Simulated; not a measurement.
# CH₈NPSSi: Born-Oppenheimer dynamics

What does CH₈NPSSi do in its first 10 fs at constant energy, with the temperature set to 500 K?

The runs use an electronic-structure code, Gaussian basis; PBE/def2-SVP with D4 dispersion.

**1. The geometry**

The geometry comes from an earlier relaxation with PBE0-D4 in a triple-zeta def2 set; it is a stationary point, not always the lowest conformer.

SMILES `CN[SiH](P)S`, 13 atoms, charge 0, spin multiplicity 1.

Atoms are counted from 1 here; the program's logs count them from 0.

Bond lengths: C1–N2 1.449 Å, C1–H6 1.097 Å, C1–H7 1.093 Å, C1–H8 1.093 Å, N2–Si3 1.710 Å, N2–H9 1.009 Å, Si3–P4 2.248 Å, Si3–S5 2.155 Å, Si3–H10 1.483 Å, P4–H11 1.418 Å, P4–H12 1.420 Å, S5–H13 1.344 Å. Angles: N2–C1–H6 113.2°, N2–C1–H7 109.6°, N2–C1–H8 110.8°, H6–C1–H7 107.5°, H6–C1–H8 108.3°, H7–C1–H8 107.1°, C1–N2–Si3 124.2°, C1–N2–H9 113.2°, Si3–N2–H9 116.2°, N2–Si3–P4 107.2°, N2–Si3–S5 117.7°, N2–Si3–H10 106.4°, P4–Si3–S5 105.9°, P4–Si3–H10 116.9°, S5–Si3–H10 103.2°, Si3–P4–H11 93.3°, Si3–P4–H12 94.5°, H11–P4–H12 94.6° and more.

**2. Dynamics**

File in.yaml:

```yaml
crystal:
  periodic: [false, false, false]
  atoms:
    - {symbol: C, position_ang: [-1.271497, 1.011079, 0.944826]}
    - {symbol: N, position_ang: [-0.967532, 0.593483, -0.408681]}
    - {symbol: Si, position_ang: [0.484070, -0.181815, -0.872150]}
    - {symbol: P, position_ang: [0.708080, -2.005810, 0.422392]}
    - {symbol: S, position_ang: [2.321390, 0.923420, -0.658869]}
    - {symbol: H, position_ang: [-0.878806, 2.005880, 1.188463]}
    - {symbol: H, position_ang: [-0.836515, 0.302490, 1.653932]}
    - {symbol: H, position_ang: [-2.351137, 1.016867, 1.116961]}
    - {symbol: H, position_ang: [-1.410822, 1.166683, -1.110686]}
    - {symbol: H, position_ang: [0.390608, -0.405362, -2.335510]}
    - {symbol: H, position_ang: [1.771514, -2.529257, -0.355953]}
    - {symbol: H, position_ang: [-0.300306, -2.745613, -0.250098]}
    - {symbol: H, position_ang: [2.361254, 0.813256, 0.680173]}
basis:
  gaussian: {orbitals: def2-SVP}
hamiltonian: {xc: {name: PBE}, dispersion: d4}
md: {timestep: 0.5 fs, n_steps: 20, ensemble: nve, temperature: 500, initial_velocities: maxwell_boltzmann, seed: 282}
```

Command:

```sh
$ dft run in.yaml --threads 4 --pin off --events-out ev --progress --plain --max-ram 10444MiB
```

What it wrote, shortened:

```text
Functional definition: PBE
  name "PBE"
  cite "Perdew, Burke & Ernzerhof, Phys. Rev. Lett. 77, 3865 (1996) doi:10.1103/PhysRevLett.77.3865"
  parent pbe
[...]
1402 factors; their error is unknown
[...]
mean field -30633.23326618 eV, -1125.7505585807 hartree, gradient 4.6e-5 eV, S^2 0.000000; 0 other end points of the search recorded, 0 dependent functions left out
[...]
reference -30633.23330228 eV, -1125.7505599076 hartree; 33, 33 occupied and 89, 89 virtual orbitals, 1402 factors
md step     0: t =     0.00 fs  T =   500.0 K  F+E_penalty+E_count = -30633.60277288 eV  E_kin = 0.710930 eV  conserved = -30632.89184288 eV  (29 SCF iters)
[...]
md step     5: t =     2.50 fs  T =   424.3 K  F+E_penalty+E_count = -30633.49402479 eV  E_kin = 0.603228 eV  conserved = -30632.89079640 eV  (31 SCF iters, 3 dispersion substeps)
[...]
md step    10: t =     5.00 fs  T =   317.4 K  F+E_penalty+E_count = -30633.34174984 eV  E_kin = 0.451354 eV  conserved = -30632.89039595 eV  (31 SCF iters, 3 dispersion substeps)
[...]
md step    15: t =     7.50 fs  T =   281.4 K  F+E_penalty+E_count = -30633.29097555 eV  E_kin = 0.400162 eV  conserved = -30632.89081363 eV  (31 SCF iters, 3 dispersion substeps)
[...]
md step    19: t =     9.50 fs  T =   270.4 K  F+E_penalty+E_count = -30633.27525711 eV  E_kin = 0.384446 eV  conserved = -30632.89081134 eV  (31 SCF iters, 3 dispersion substeps)
[...]
md step    20: t =    10.00 fs  T =   266.2 K  F+E_penalty+E_count = -30633.26925889 eV  E_kin = 0.378569 eV  conserved = -30632.89068991 eV  (30 SCF iters, 3 dispersion substeps)
Total energy: -30633.26929486 eV, -1125.7518826106 hartree
Atom 0 at    -1.296722     1.018285     0.987015 Å, force    -0.983950     0.210634    -1.761615 eV/Å
Atom 1 at    -0.911901     0.658076    -0.398197 Å, force     0.022053    -0.706916     1.039730 eV/Å
Atom 2 at     0.512197    -0.187916    -0.932031 Å, force    -0.865593    -0.607348     1.243887 eV/Å
Atom 3 at     0.717721    -2.045829     0.449008 Å, force     0.633743     0.759054    -0.432568 eV/Å
Atom 4 at     2.284800     0.927957    -0.658228 Å, force     1.003019     0.388874    -0.259088 eV/Å
Atom 5 at    -0.944549     2.014002     1.256203 Å, force     0.302283     0.658284     0.317198 eV/Å
Atom 6 at    -1.007805     0.333360     1.755536 Å, force     0.823408    -1.112275     0.651515 eV/Å
Atom 7 at    -2.408990     1.027634     1.052162 Å, force     0.019920     0.144719    -0.001527 eV/Å
Atom 8 at    -1.270197     1.356579    -1.018751 Å, force    -0.354605     0.669035    -0.833841 eV/Å
Atom 9 at     0.537927    -0.523125    -2.367769 Å, force    -0.326494     0.033459    -0.485528 eV/Å
Atom 10 at     1.773946    -2.372961    -0.533875 Å, force    -0.682838    -0.460879     0.428604 eV/Å
Atom 11 at    -0.428744    -2.770729    -0.047240 Å, force     0.303803    -0.088814    -0.386588 eV/Å
Atom 12 at     2.105576     0.832105     0.672806 Å, force     0.105251     0.112172     0.479821 eV/Å
Dipole moment:    -0.371334     0.133052     0.020996 e Å
```

It took 26 s on 4 threads of Arm Neoverse V2, shared host.

**3. The trajectory**

Step by step, with energies from the first frame:

```csv
time (fs),T (K),potential (meV),conserved (meV),Si3–H10 (Å)
0.0,500,0.0,0.00,1.483
0.5,497,5.1,0.18,1.496
1.0,484,23.7,0.55,1.510
1.5,465,50.2,0.89,1.523
2.0,445,79.4,1.06,1.536
2.5,424,108.7,1.05,1.547
3.0,403,138.3,0.98,1.556
3.5,382,168.9,0.97,1.564
4.0,359,200.9,1.08,1.569
4.5,337,232.5,1.27,1.572
5.0,317,261.0,1.45,1.573
5.5,302,283.8,1.54,1.571
6.0,291,299.2,1.52,1.567
6.5,285,307.7,1.40,1.560
7.0,282,310.9,1.21,1.551
7.5,281,311.8,1.03,1.540
8.0,281,312.9,0.91,1.528
8.5,278,315.8,0.88,1.515
9.0,275,321.0,0.93,1.501
9.5,270,327.5,1.03,1.488
10.0,266,333.5,1.15,1.475
```

Positions (Å) and forces (eV/Å) at 10.0 fs:

```xyz
13

C    -1.297    1.018    0.987   -0.984    0.211   -1.762
N    -0.912    0.658   -0.398    0.022   -0.707    1.040
Si    0.512   -0.188   -0.932   -0.866   -0.607    1.244
P     0.718   -2.046    0.449    0.634    0.759   -0.433
S     2.285    0.928   -0.658    1.003    0.389   -0.259
H    -0.945    2.014    1.256    0.302    0.658    0.317
H    -1.008    0.333    1.756    0.823   -1.112    0.652
H    -2.409    1.028    1.052    0.020    0.145   -0.002
H    -1.270    1.357   -1.019   -0.355    0.669   -0.834
H     0.538   -0.523   -2.368   -0.326    0.033   -0.486
H     1.774   -2.373   -0.534   -0.683   -0.461    0.429
H    -0.429   -2.771   -0.047    0.304   -0.089   -0.387
H     2.106    0.832    0.673    0.105    0.112    0.480
```

**4. Summary of results**

| quantity | value |
| --- | --- |
| length | 20 steps of 0.5 fs |
| temperature, first and last frame | 500, 266 K |
| temperature, second half | mean 284 K, from 266 to 317 K |
| swing of the potential | 334 meV |
| largest change of the conserved energy | 1.54 meV |
| range of Si3–H10 | 1.475 to 1.573 Å |

What this shows: The conserved energy moves by 1.54 meV, 0.5 % of the potential's swing, so the step is short enough for this stretch. Si3–H10 swings most, by 0.10 Å; no bond breaks. A run of 10 fs gives no averages.
